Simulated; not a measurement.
# CoO(101) (R3m bulk, slab 11 Å thick): what a tunnelling microscope would see

Aim: relax CoO(101) (R3m bulk, slab 11 Å thick), then simulate its STM images at several biases.

Method: DFT PBE, scalar-relativistic, plane waves, PAW.

### Step 1. Starting point

The structure is monoclinic, space group Cm (No. 8). Conventional cell: a = 5.456 Å, b = 3.204 Å, c = 28.090 Å, α = 90.00°, β = 90.00°, γ = 90.00°. O (site symmetry m) is surrounded by 3 Co at 1.91 to 1.96 Å. Co (site symmetry m) is surrounded by 4 O at 1.91 to 1.96 Å. O (site symmetry m) has 4 Co at 1.91 to 1.96 Å as nearest neighbours. Only part of the 10 independent sites is listed.

Structure file:

```xyz
20
Lattice="3.2044 0.0000 0.0000 0.0000 5.4562 0.0000 0.0000 0.0000 28.0903" Properties=species:S:1:pos:R:3 pbc="T T T"
O     1.6022    4.4986    8.5000
O     0.0000    1.7710    8.5002
Co    0.0000    3.5668    9.1474
Co    1.6022    0.8387    9.1474
O     0.0000    3.5577   11.1107
O     1.6022    0.8300   11.1109
Co    1.6022    2.6258   11.7581
Co    0.0000    5.3539   11.7582
O     1.6022    2.6167   13.7214
O     0.0000    5.3452   13.7216
Co    0.0000    1.6848   14.3689
Co    1.6022    4.4129   14.3689
O     0.0000    1.6757   16.3322
O     1.6022    4.4042   16.3323
Co    1.6022    0.7438   16.9796
Co    0.0000    3.4719   16.9796
O     1.6022    0.7347   18.9429
O     0.0000    3.4632   18.9430
Co    0.0000    5.2590   19.5903
Co    1.6022    2.5309   19.5903
```

Slab cut from the bulk at the bulk's listed lattice constants, lower half held.

### Step 2. Relaxing the atoms

input.yaml reads:

```yaml
crystal:
  lattice:
    - [3.20443968, 0.0, 0.0]
    - [0.0, 5.45618022, 0.0]
    - [0.0, 0.0, 28.0903147092]
  atoms:
    - { symbol: O, position: [0.5, 0.82450482, 0.3025953994] }
    - { symbol: O, position: [0.0, 0.3245844, 0.302600971] }
    - { symbol: Co, position: [0.0, 0.6537132, 0.3256431313], spin: -3.0 }
    - { symbol: Co, position: [0.5, 0.1537208, 0.3256436594], spin: 3.0 }
    - { symbol: O, position: [0.0, 0.65204148, 0.3955356347] }
    - { symbol: O, position: [0.5, 0.15212105, 0.3955412063] }
    - { symbol: Co, position: [0.5, 0.48124986, 0.4185833666], spin: -3.0 }
    - { symbol: Co, position: [0.0, 0.98125746, 0.4185838947], spin: 3.0 }
    - { symbol: O, position: [0.5, 0.47957814, 0.48847587] }
    - { symbol: O, position: [0.0, 0.97965771, 0.4884814415] }
    - { symbol: Co, position: [0.0, 0.30878652, 0.5115236018], spin: -3.0 }
    - { symbol: Co, position: [0.5, 0.80879412, 0.51152413], spin: 3.0 }
    - { symbol: O, position: [0.0, 0.3071148, 0.5814161053] }
    - { symbol: O, position: [0.5, 0.80719437, 0.5814216768] }
    - { symbol: Co, position: [0.5, 0.13632318, 0.6044638268], spin: -3.0 }
    - { symbol: Co, position: [0.0, 0.63633078, 0.6044643653], spin: 3.0 }
    - { symbol: O, position: [0.5, 0.13465146, 0.6743563406] }
    - { symbol: O, position: [0.0, 0.63473103, 0.6743619121] }
    - { symbol: Co, position: [0.0, 0.96385984, 0.697404062], spin: -3.0 }
    - { symbol: Co, position: [0.5, 0.46386744, 0.6974046006], spin: 3.0 }
basis:
  ecutwfc: 420.0
  fft_grid_basis: typed
kpoints:
  mp_grid: { grid: [8, 5, 1] }
hamiltonian:
  xc: pbe
  pseudopotentials: { kind: paw }
scf:
  occupations: { method: gaussian, width: 0.05 }
output:
  forces: true
  eigenvalues: true
  populations: true
efield:
  axis: 3
  dipole_correction: true
  ramp_width: 0.04
magnetization:
  spin_polarized: true
relax:
  adjacent_minimum: "off"
  f_tol: 0.04
  max_steps: 40
  constraints: [{ sites: [0, 1, 2, 3, 4, 5, 6, 7, 8, 9] }]
```

Started as:

```console
> dft run input.yaml --threads 4 --pin off --max-ram 8847MiB --backend cpu --events-out ev --progress --plain --runs-dir out
```

Output:

```text
Warning: RAYON_NUM_THREADS=4 ignored (pool sized by the plan → 4); use --threads N
Engine: dft, aarch64-unknown-linux-gnu
Pseudopotentials: kind: paw
Pseudopotential: O, paw, valence charge 6, recommended cutoff 420 eV (normal), O.paw
Pseudopotential: Co, paw, valence charge 17, recommended cutoff 420 eV (normal), Co.paw
Functional definition: PBE
  parameter kappa = 0.804
  parameter beta = 0.06672455060314922
  exchange = pbe_x(kappa = kappa, mu = beta*pi^2/3)
  correlation = pbe_c(beta = beta)
Crystal: 20 atoms, lattice volume = 491.131 Å³
Basis set: ecut = 420 eV, 9633 PW (Γ), exchange–correlation on 48×80×384 points (8 copies of the dense FFT grid, shifted against one another)
Bands: 156, of which v1, the nominal top of the filled ones, is band 115 counted from 1 (114 counted from 0)
Symmetry: 2 space group operations
k-points: 15 of 40 (time reversal used)
Non-local potential: O, projectors of the file, l = 0: 2, l = 1: 2, l = 2: 1
Non-local potential: Co, projectors of the file, l = 0: 3, l = 1: 2, l = 2: 3, l = 3: 1
PAW form: soft (Blöchl's): semilocal exchange-correlation on the pseudo side does not see the compensation charge
PAW one-centre angular grid: O, 110 points (default); XC on 64 Gauss nodes
PAW one-centre angular grid: Co, 590 points (default); XC on 64 Gauss nodes
Initial density: superposition of atomic densities (neutral atoms: chi_scale 0, normalization atom)
Starting moments: Σ|m| = 30 μB on 10 of 20 sites
Initial wavefunctions: pseudopotential atomic-orbital guess
Functional: x = pbe(κ = 0.804, μ = 0.2195149727645171), c = pbe(β = 0.06672455060314922)
SCF iter   1: F=—  HF=-56928.179193 eV  |F-HF|=—  |Δ(HF+E_count)|=         —  Δρ=5.30e-2 (↑5.30e-2 ↓5.30e-2)  dr2=6.38e1  dr2_m=1.03e0  M=-0.002 μB ∫|m|=28.512 μB  β_m=0.30  ethr=3.10e-3  p=-0.000 e·Å  D=-1.84e-6 V/Å  ΔV_dip=0.00 eV  dr2_dipole=1.14e1  V_vac-E_F(+/−)=5.93/5.93 eV  ⟨swp⟩=6.4  Hψ=19302  notcnv=0  defer=172
Mixer restart at iter 1: flushing history
efield: sawtooth ramp at fractional position 0.9800 (placed from the atoms, in the widest stretch of the axis that holds none; the zero of the levels goes with the place), width 0.0400; the density the first Hamiltonian is built on has a dipole p = -0.000 e·Å; the dipole correction subtracts the counter field D = -1.84e-6 V/Å, which shifts the + side's vacuum level by +0.00 eV against the − side's; the planar-averaged density in the ramp window peaks in size at 7.6e-6 e/Å³
preconditioner: auto → LDOS  [metal: Δε(μ)=0.002 eV  Ē_g=11.208 eV  σ=0.050 eV  W_gap=0.02  n_scr=126 (ndim 8)  ℏωp=20.5 eV  f_vac=0.504  D(μ)=48.97/eV (n_scr^D=650)]
spin=Collinear: LDOS preconditioning applied to the charge; magnetization (m = ρ↑ − ρ↓) channel mixes plain (no charge-response kernel on spin).
SCF iter   2: F=—  HF=-56925.184932 eV  |F-HF|=—  |Δ(HF+E_count)|=    2.99e0  Δρ=4.00e-2 (↑4.00e-2 ↓4.00e-2)  dr2=3.44e1  dr2_m=7.96e-1  M=-0.002 μB ∫|m|=27.798 μB  β_m=0.54  ethr=3.10e-3  p=0.021 e·Å  D=7.81e-3 V/Å  ΔV_dip=-0.22 eV  dr2_dipole=6.47e0  V_vac-E_F(+/−)=5.35/5.56 eV  ⟨swp⟩=2.0  Hψ=7366  notcnv=0  defer=932
density mixer auto → msr1: a metal under ldos (density of states about μ 2.89 of a free-electron gas's, 126 screened modes)
SCF iter   3: F=—  HF=-56921.964845 eV  |F-HF|=—  |Δ(HF+E_count)|=    3.22e0  Δρ=1.64e-2 (↑1.64e-2 ↓1.64e-2)  dr2=1.09e0  dr2_m=9.64e-1  M=-0.002 μB ∫|m|=25.817 μB  β_m=0.67  ethr=3.10e-3  p=0.129 e·Å  D=4.74e-2 V/Å  ΔV_dip=-1.33 eV  dr2_dipole=2.51e-1  V_vac-E_F(+/−)=4.60/5.93 eV  ⟨swp⟩=2.0  Hψ=7200  notcnv=0  defer=932
SCF iter   4: F=—  HF=-56922.842848 eV  |F-HF|=—  |Δ(HF+E_count)|=   8.78e-1  Δρ=1.03e-2 (↑1.03e-2 ↓1.03e-2)  dr2=1.05e0  dr2_m=4.07e-1  M=-0.002 μB ∫|m|=24.716 μB  β_m=0.83  ethr=4.74e-4  p=0.196 e·Å  D=7.23e-2 V/Å  ΔV_dip=-2.03 eV  dr2_dipole=6.23e-1  V_vac-E_F(+/−)=4.23/6.26 eV  ⟨swp⟩=2.3  Hψ=7322  notcnv=0  defer=992
SCF iter   5: F=—  HF=-56922.980847 eV  |F-HF|=—  |Δ(HF+E_count)|=   1.38e-1  Δρ=5.05e-3 (↑5.05e-3 ↓5.05e-3)  dr2=9.25e-2  dr2_m=8.47e-2  M=-0.001 μB ∫|m|=24.370 μB  β_m=0.92  ethr=4.56e-4  p=0.175 e·Å  D=6.46e-2 V/Å  ΔV_dip=-1.81 eV  dr2_dipole=4.48e-3  V_vac-E_F(+/−)=4.43/6.25 eV  ⟨swp⟩=2.1  Hψ=4914  notcnv=0  defer=992
SCF iter   6: F=—  HF=-56923.028569 eV  |F-HF|=—  |Δ(HF+E_count)|=         —  Δρ=3.37e-3 (↑3.37e-3 ↓3.37e-3)  dr2=1.13e-1  dr2_m=1.60e-2  M=-0.001 μB ∫|m|=23.963 μB  β_m=0.92  ethr=4.02e-5  p=0.190 e·Å  D=7.00e-2 V/Å  ΔV_dip=-1.97 eV  dr2_dipole=1.11e-2  V_vac-E_F(+/−)=4.32/6.29 eV  ⟨swp⟩=2.1  Hψ=9058  notcnv=0  defer=996
SCF iter   7: F=—  HF=-56923.035261 eV  |F-HF|=—  |Δ(HF+E_count)|=   6.69e-3  Δρ=3.13e-3 (↑3.13e-3 ↓3.13e-3)  dr2=1.02e-1  dr2_m=2.59e-3  M=-0.001 μB ∫|m|=23.908 μB  β_m=0.71  ethr=4.02e-5  p=0.182 e·Å  D=6.71e-2 V/Å  ΔV_dip=-1.88 eV  dr2_dipole=1.97e-6  V_vac-E_F(+/−)=4.37/6.25 eV  ⟨swp⟩=2.0  Hψ=8274  notcnv=0  defer=996
SCF iter   8: F=—  HF=-56923.009635 eV  |F-HF|=—  |Δ(HF+E_count)|=   2.56e-2  Δρ=5.31e-4 (↑5.31e-4 ↓5.31e-4)  dr2=4.06e-3  dr2_m=6.68e-4  M=-0.001 μB ∫|m|=23.913 μB  β_m=0.80  ethr=4.02e-5  p=0.187 e·Å  D=6.90e-2 V/Å  ΔV_dip=-1.94 eV  dr2_dipole=1.93e-3  V_vac-E_F(+/−)=4.32/6.26 eV  ⟨swp⟩=2.0  Hψ=8292  notcnv=0  defer=996
SCF iter   9: F=—  HF=-56923.010251 eV  |F-HF|=—  |Δ(HF+E_count)|=   6.16e-4  Δρ=3.01e-4 (↑3.01e-4 ↓3.01e-4)  dr2=6.90e-4  dr2_m=1.93e-4  M=-0.001 μB ∫|m|=23.904 μB  β_m=0.90  ethr=1.76e-6  p=0.189 e·Å  D=6.98e-2 V/Å  ΔV_dip=-1.96 eV  dr2_dipole=2.20e-5  V_vac-E_F(+/−)=4.30/6.26 eV  ⟨swp⟩=2.0  Hψ=6136  notcnv=0  defer=996
SCF iter  10: F=—  HF=-56923.010350 eV  |F-HF|=—  |Δ(HF+E_count)|=   9.98e-5  Δρ=1.20e-4 (↑1.19e-4 ↓1.20e-4)  dr2=1.67e-4  dr2_m=1.61e-5  M=-0.001 μB ∫|m|=23.895 μB  β_m=0.94  ethr=3.00e-7  p=0.191 e·Å  D=7.02e-2 V/Å  ΔV_dip=-1.97 eV  dr2_dipole=2.22e-5  V_vac-E_F(+/−)=4.28/6.26 eV  ⟨swp⟩=2.0  Hψ=6800  notcnv=0  defer=996
SCF iter  11: F=—  HF=-56923.010373 eV  |F-HF|=—  |Δ(HF+E_count)|=   2.22e-5  Δρ=8.71e-5 (↑8.70e-5 ↓8.71e-5)  dr2=7.91e-5  dr2_m=1.60e-5  M=-0.001 μB ∫|m|=23.892 μB  β_m=0.88  ethr=7.25e-8  p=0.191 e·Å  D=7.04e-2 V/Å  ΔV_dip=-1.98 eV  dr2_dipole=1.42e-5  V_vac-E_F(+/−)=4.28/6.26 eV  ⟨swp⟩=2.0  Hψ=7732  notcnv=0  defer=996
SCF iter  12: F=—  HF=-56923.010376 eV  |F-HF|=—  |Δ(HF+E_count)|=   3.30e-6  Δρ=3.82e-5 (↑3.82e-5 ↓3.82e-5)  dr2=2.06e-5  dr2_m=2.66e-6  M=-0.001 μB ∫|m|=23.892 μB  β_m=0.94  ethr=3.44e-8  p=0.191 e·Å  D=7.03e-2 V/Å  ΔV_dip=-1.97 eV  dr2_dipole=8.99e-6  V_vac-E_F(+/−)=4.28/6.26 eV  ⟨swp⟩=2.0  Hψ=6624  notcnv=0  defer=996
SCF iter  13: F=-56923.010349 eV  HF=-56923.010381 eV  |F-HF|=3.26e-5  |Δ(HF+E_count)|=   5.14e-6  Δρ=4.02e-5 (↑4.02e-5 ↓4.01e-5)  dr2=2.92e-5  dr2_m=1.74e-6  M=-0.001 μB ∫|m|=23.891 μB  ethr=8.95e-9  p=0.191 e·Å  D=7.02e-2 V/Å  ΔV_dip=-1.97 eV  dr2_dipole=7.73e-6  V_vac-E_F(+/−)=4.28/6.26 eV  ⟨swp⟩=16.1  Hψ=30273  notcnv=0
SCF 1 converged in 13 iterations: F = -56923.010349 eV  dr2 = 2.92e-5
relax step   1: F+E_penalty+E_count = -56923.01034853 eV  Δ(F+E_penalty+E_count) = +0.000e0 eV  max|allowed force component| = 1.105e0 eV/Å  Δτ_max = 0.0000 Å  (13 SCF iters, dr2 threshold 4.00e-5 eV, accepted)
[... from here on, the SCF cycles and remarks between the steps are left out ...]
relax step   2: F+E_penalty+E_count = -56923.15603630 eV  Δ(F+E_penalty+E_count) = -1.457e-1 eV  max|allowed force component| = 7.681e-1 eV/Å  Δτ_max = 0.0893 Å  (10 SCF iters, dr2 threshold 7.63e-5 eV, accepted)
relax step   3: F+E_penalty+E_count = -56923.32619515 eV  Δ(F+E_penalty+E_count) = -1.702e-1 eV  max|allowed force component| = 2.345e-1 eV/Å  Δτ_max = 0.1630 Å  (10 SCF iters, dr2 threshold 3.69e-5 eV, accepted)
relax step   4: F+E_penalty+E_count = -56923.34230452 eV  Δ(F+E_penalty+E_count) = -1.611e-2 eV  max|allowed force component| = 3.012e-1 eV/Å  Δτ_max = 0.1665 Å  (11 SCF iters, dr2 threshold 5.12e-6 eV, accepted)
relax step   5: F+E_penalty+E_count = -56923.37393984 eV  Δ(F+E_penalty+E_count) = -3.164e-2 eV  max|allowed force component| = 9.586e-2 eV/Å  Δτ_max = 0.0352 Å  (9 SCF iters, dr2 threshold 8.45e-6 eV, accepted)
relax step   6: F+E_penalty+E_count = -56923.37813405 eV  Δ(F+E_penalty+E_count) = -4.194e-3 eV  max|allowed force component| = 3.569e-2 eV/Å  Δτ_max = 0.0365 Å  (10 SCF iters, accepted)
relax step   7: F+E_penalty+E_count = -56923.37941335 eV  Δ(F+E_penalty+E_count) = -1.279e-3 eV  max|allowed force component| = 1.484e-2 eV/Å  Δτ_max = 0.0396 Å  (10 SCF iters, accepted)
WARN: an SCF from antiferromagnetic starting moments (0.00, 0.00, 3.00, -3.00, 0.00, 0.00, -3.00, 3.00, 0.00, 0.00, -3.00, 3.00, 0.00, 0.00, -3.00, 3.00, 0.00, 0.00, -3.00, 3.00 Bohr magnetons, atom by atom) was not made, by what the run has read of turns of its moments that order reads lower: the deck asks for what bars it, or types moments that do (magnetization.spin_polarized, in the input reference, names some of the keys), or the run goes by scf.lower_state_search: light, the default, which as a rule tries one only behind a close that has lost an order of both signs, or on which an open d or half-filled 4f shell of a PAW file has lost a moment that was set nearer to Hund's than to what is left; or, under a Hubbard U, one that names an f shell that the input leaves bare beside given moments, or a larger moment for a shell of low spin that is given one. standard, with a start from the atoms, tries one behind each close (in a relaxation, ahead of its steps or at their end). To set out from that order, type those moments (crystal.atoms[].spin; where shells were raised to Hund's moment, beside crystal.symmetry.detect: false) under scf.lower_state_search: light. The bands of the close that named these starting moments, or of the one ahead of a search that led to it (under cold or Methfessel-Paxton smearing those of the Gaussian ahead of it) read a cost of -34.90 meV for the turn to them, carried on from a small turn (-34.90 by the pairs of d shells alone)
SCF converged after 10 iterations
Magnetization: 0.0007 μB (115.0004 up, 114.9996 down)
Absolute magnetization: 23.7064 μB (∫|ρ↑−ρ↓|, with the PAW one-centre terms)
Spin contamination: 11.5820 ħ² per cell (⟨S²⟩ above its minimum at these occupations)
Per-site moments (μB) at R_I (Å): [(-0.10354891192215653, 0.7876185485115427), (0.10321097459341282, 0.7874099931494969), (-2.1344724695740496, 0.7874099931494969), (2.1345651148957416, 0.7876185485115427), (-0.13639774073772898, 0.7876185485115436), (0.1363142700577047, 0.7874100143228817), (-2.0317467067734194, 0.7874100143228817), (2.0322047290225416, 0.7876185485115436), (-0.13255201102461162, 0.7835730937497), (0.13259350721381746, 0.7835274307243993), (-2.01430482694577, 0.7835274307243993), (2.014621387507038, 0.7835730937497), (-0.12539892588218313, 0.7871353649927725), (0.12547782310384947, 0.787135218600952), (-2.0311900124261437, 0.787135218600952), (2.0314459887211287, 0.7871353649927725), (-0.10935374074984902, 0.754409384160994), (0.10950418371954973, 0.7544503423705368), (-1.7339819066909048, 0.7544503423705368), (1.734294797751844, 0.754409384160994)]
Free energy (F): -56923.379413 eV
Harris-Foulkes:  -56923.379413 eV  (|F-HF|=1.37e-8)
Internal energy: -56923.353294 eV  (E = F + TS)
E sigma→0 (E₀):  -56923.366354 eV
Entropy (-TS):   -0.026120 eV (-1.306 meV/atom)
Fermi energy:    2.460395 eV
Dipole field:    D = 0.083530 V/Å  (p = 0.226713 e·Å, saw-weighted, corrected)
Work function:   Φ+ = 3.9075 eV   Φ− = 6.2538 eV
Levels:          The Fermi level and band energies are counted from a zero that moves with the ramp; work functions are not
--- Per-component energies (eV) ---
  E_band       = -5686.551152
  E_kinetic    = 6193.194623
  E_local      = -428013.058319  (includes V_loc(G=0)·N_el)
  E_nonlocal   = 5112.256871
  E_hartree    = 209618.189832
  E_xc         = -2287.840601
  E_vxc        = -2939.564790  (∫ρ·V_xc dr)
  E_paw        = -16757.983239  (= ΣΔE_a)
  E_vpaw       = -5273.977286  (= ΣTr[D̂ρ^β])
  E_aug_tail   = 0.025596  (compensation charges beyond the density's cutoff)
  E_efield     = 0.009469  (sawtooth field / dipole correction)
  E_vefield    = -1.834234  (∫n·V_field dr)
  E_ewald      = 169211.852474
  E_smearing   = -0.026120  (= −TS)
  E_closure    = -0.000000  (closes the sum)
  Σ components = -56923.379413   (vs F -56923.379413, Δ=0.00e0)
--- Forces (eV/Å), atoms counted from 1 ---
  atom   1  O      0.00000000     0.05130582     1.25919034
  atom   2  O      0.00000000     0.04619025     1.25775509
  atom   3  Co    -0.00000000    -0.04909049    -1.22415838
  atom   4  Co    -0.00000000    -0.05126057    -1.22410800
  atom   5  O      0.00000000     0.09284952     0.07701165
  atom   6  O      0.00000000     0.08654056     0.07452480
  atom   7  Co     0.00000000    -0.06715652    -0.04170133
  atom   8  Co     0.00000000    -0.07023516    -0.04263496
  atom   9  O      0.00000000    -0.02056441    -0.07099288
  atom  10  O      0.00000000    -0.02419899    -0.07236062
  atom  11  Co     0.00000000     0.00173400    -0.00802239
  atom  12  Co     0.00000000     0.00172974    -0.00802840
  atom  13  O      0.00000000     0.00413728     0.01484003
  atom  14  O      0.00000000     0.00437813     0.01483389
  atom  15  Co     0.00000000    -0.00077548     0.01398410
  atom  16  Co     0.00000000    -0.00069618     0.01389775
  atom  17  O     -0.00000000    -0.00987869    -0.01344599
  atom  18  O     -0.00000000    -0.00891633    -0.01322357
  atom  19  Co     0.00000000     0.00655703    -0.00375902
  atom  20  Co     0.00000000     0.00734065    -0.00362642
  max |Σ_I F_I| component: 2.43e-5 eV/Å
--- Band table (eV; the first three rows and the last of 30) ---
  k-point 0 ↑: bands = ["-94.3682", "-94.1114", "-94.1026", "-94.0816", "-93.7898", "-91.6170", "-91.5223", "-91.4952", "-91.4895", "-91.4520", "-57.8109", "-57.6658", "-57.6384", "-57.5392", "-57.5255", "-57.5227", "-57.4232", "-57.3903", "-57.3392", "-57.3122", "-57.3121", "-57.2995", "-57.2826", "-57.2134", "-56.3491", "-55.0481", "-55.0449", "-54.9795", "-54.9524", "-54.9478", "-54.9461", "-54.9228", "-54.8190", "-54.8057", "-54.7799", "-54.7674", "-54.7620", "-54.7382", "-54.7368", "-54.6450", "-18.1356", "-17.5890", "-17.4948", "-17.2280", "-17.0454", "-16.8444", "-16.7304", "-16.6849", "-15.9033", "-15.4423", "-5.1212", "-4.6305", "-4.5153", "-4.4881", "-4.4667", "-4.4366", "-4.3362", "-4.2127", "-3.9516", "-3.6878", "-3.5587", "-3.5422", "-3.4481", "-3.4431", "-3.3336", "-3.2990", "-3.1872", "-3.1853", "-3.1617", "-2.9100", "-2.8137", "-2.7678", "-2.6554", "-2.6419", "-2.5709", "-2.5136", "-2.4474", "-1.9044", "-1.5811", "-0.9044", "-0.2338", "-0.1222", "0.0825", "0.1892", "0.2156", "0.2334", "0.3503", "0.4006", "0.4089", "0.4312", "0.5455", "0.6300", "0.6894", "0.7427", "0.8269", "0.8756", "0.9574", "1.0219", "1.1401", "1.2465", "1.3262", "1.3813", "1.4689", "1.4867", "1.5822", "1.6512", "1.8725", "1.9840", "2.0684", "2.0933", "2.1425", "2.1684", "2.2793", "2.2952", "2.3394", "2.4645", "2.9367", "3.1408", "3.2494", "3.5013", "3.5469", "3.7491", "3.8235", "3.9478", "4.0530", "4.0544", "4.1983", "4.2676", "4.2883", "4.3832", "4.4441", "4.4903", "4.7861", "5.7420", "6.4855", "7.1840", "7.3521", "7.7418", "8.0754", "8.2206", "8.4981", "8.5366", "8.6026", "8.7814", "9.4122", "9.5480", "9.8010", "10.3047", "10.5102", "11.1582", "11.3412", "11.4004", "11.7807", "11.9201", "12.1661", "12.4137"]
[... 3 lines left out ...]
--- Relaxed structure (7 steps of the walk, 7 accepted, 0 SCFs on fresh bases) ---
  F+E_penalty+E_count = -56923.37941335 eV   max|allowed force component| = 1.484e-2 eV/Å
  atoms:
    - { symbol: O, position: [0.5, 0.82450482, 0.3025953994000001] }
    - { symbol: O, position: [0.0, 0.32458440000000005, 0.30260097100000005] }
    - { symbol: Co, position: [0.0, 0.6537132, 0.32564313130000005] }
    - { symbol: Co, position: [0.5, 0.15372080000000002, 0.3256436594] }
    - { symbol: O, position: [0.0, 0.65204148, 0.3955356347000001] }
    - { symbol: O, position: [0.5, 0.15212105, 0.39554120630000006] }
    - { symbol: Co, position: [0.5, 0.48124986000000003, 0.4185833666000001] }
    - { symbol: Co, position: [0.0, 0.9812574600000001, 0.4185838947000001] }
    - { symbol: O, position: [0.5, 0.47957814000000004, 0.48847587000000003] }
    - { symbol: O, position: [0.0, 0.9796577100000001, 0.48848144150000006] }
    - { symbol: Co, position: [-5.796885645384446e-19, 0.3080474980098914, 0.5109279670879026] }
    - { symbol: Co, position: [0.5, 0.8080059093106953, 0.5109133004426759] }
    - { symbol: O, position: [-1.485009014829192e-18, 0.29770724080856675, 0.5798902464662757] }
    - { symbol: O, position: [0.5, 0.7977020448584498, 0.5798805258212937] }
    - { symbol: Co, position: [0.5, 0.1243311720773467, 0.6041614209769831] }
    - { symbol: Co, position: [-2.9560371062657897e-19, 0.6243571440407383, 0.6041606300844982] }
    - { symbol: O, position: [0.5, 0.18256242493588484, 0.6739438493104914] }
    - { symbol: O, position: [-4.0296144079852716e-19, 0.6825566733757058, 0.6739478659440828] }
    - { symbol: Co, position: [-1.2128871936262048e-17, 1.0129546132008584, 0.6849415474952073] }
    - { symbol: Co, position: [0.5, 0.5129416693925947, 0.6849377939764927] }
--- Löwdin populations: 20 sites ---
  site symbol       q [e]    m [muB]
     0      O      6.8073    -0.1395
     1      O      6.8072     0.1390
     2     Co     15.8358    -2.2675
     3     Co     15.8360     2.2674
     4      O      6.8810    -0.1961
     5      O      6.8810     0.1960
     6     Co     15.9611    -2.1864
     7     Co     15.9612     2.1866
     8      O      6.8807    -0.1921
     9      O      6.8807     0.1921
    10     Co     15.9568    -2.1705
    11     Co     15.9568     2.1708
    12      O      6.8764    -0.1788
    13      O      6.8764     0.1789
    14     Co     15.9989    -2.1625
    15     Co     15.9989     2.1628
    16      O      6.8496    -0.1758
    17      O      6.8496     0.1759
    18     Co     16.2062    -1.8848
    19     Co     16.2062     1.8852
  spilling = 0.006487 (of n_electrons = 230.000000)
```

Caution: the run may have ended on a state that is not the lowest.

Wall time 14 min (4 threads of Arm Neoverse V2, shared host); peak memory 2.8 GiB.

Step by step:

```csv
step,E - E(step 1) (eV/cell),largest force component (eV/Å)
1,0.0000,1.1053
2,-0.1457,0.7681
3,-0.3158,0.2345
4,-0.3320,0.3012
5,-0.3636,0.0959
6,-0.3678,0.0357
7,-0.3691,0.0148
```

Step 1 is the start.

The cell repeats along c, and a dipole correction in the vacuum removes the field between the copies.

Atoms 1, 2, 3, 4, 5, 6, 7, 8, 9, 10 (counted from 1; the input counts from 0) are held at their places.

From the log: work function 3.91 eV (top face), 6.25 eV (bottom face); dipole along +c 0.227 e·Å per cell.

[end of part 1 of 2]
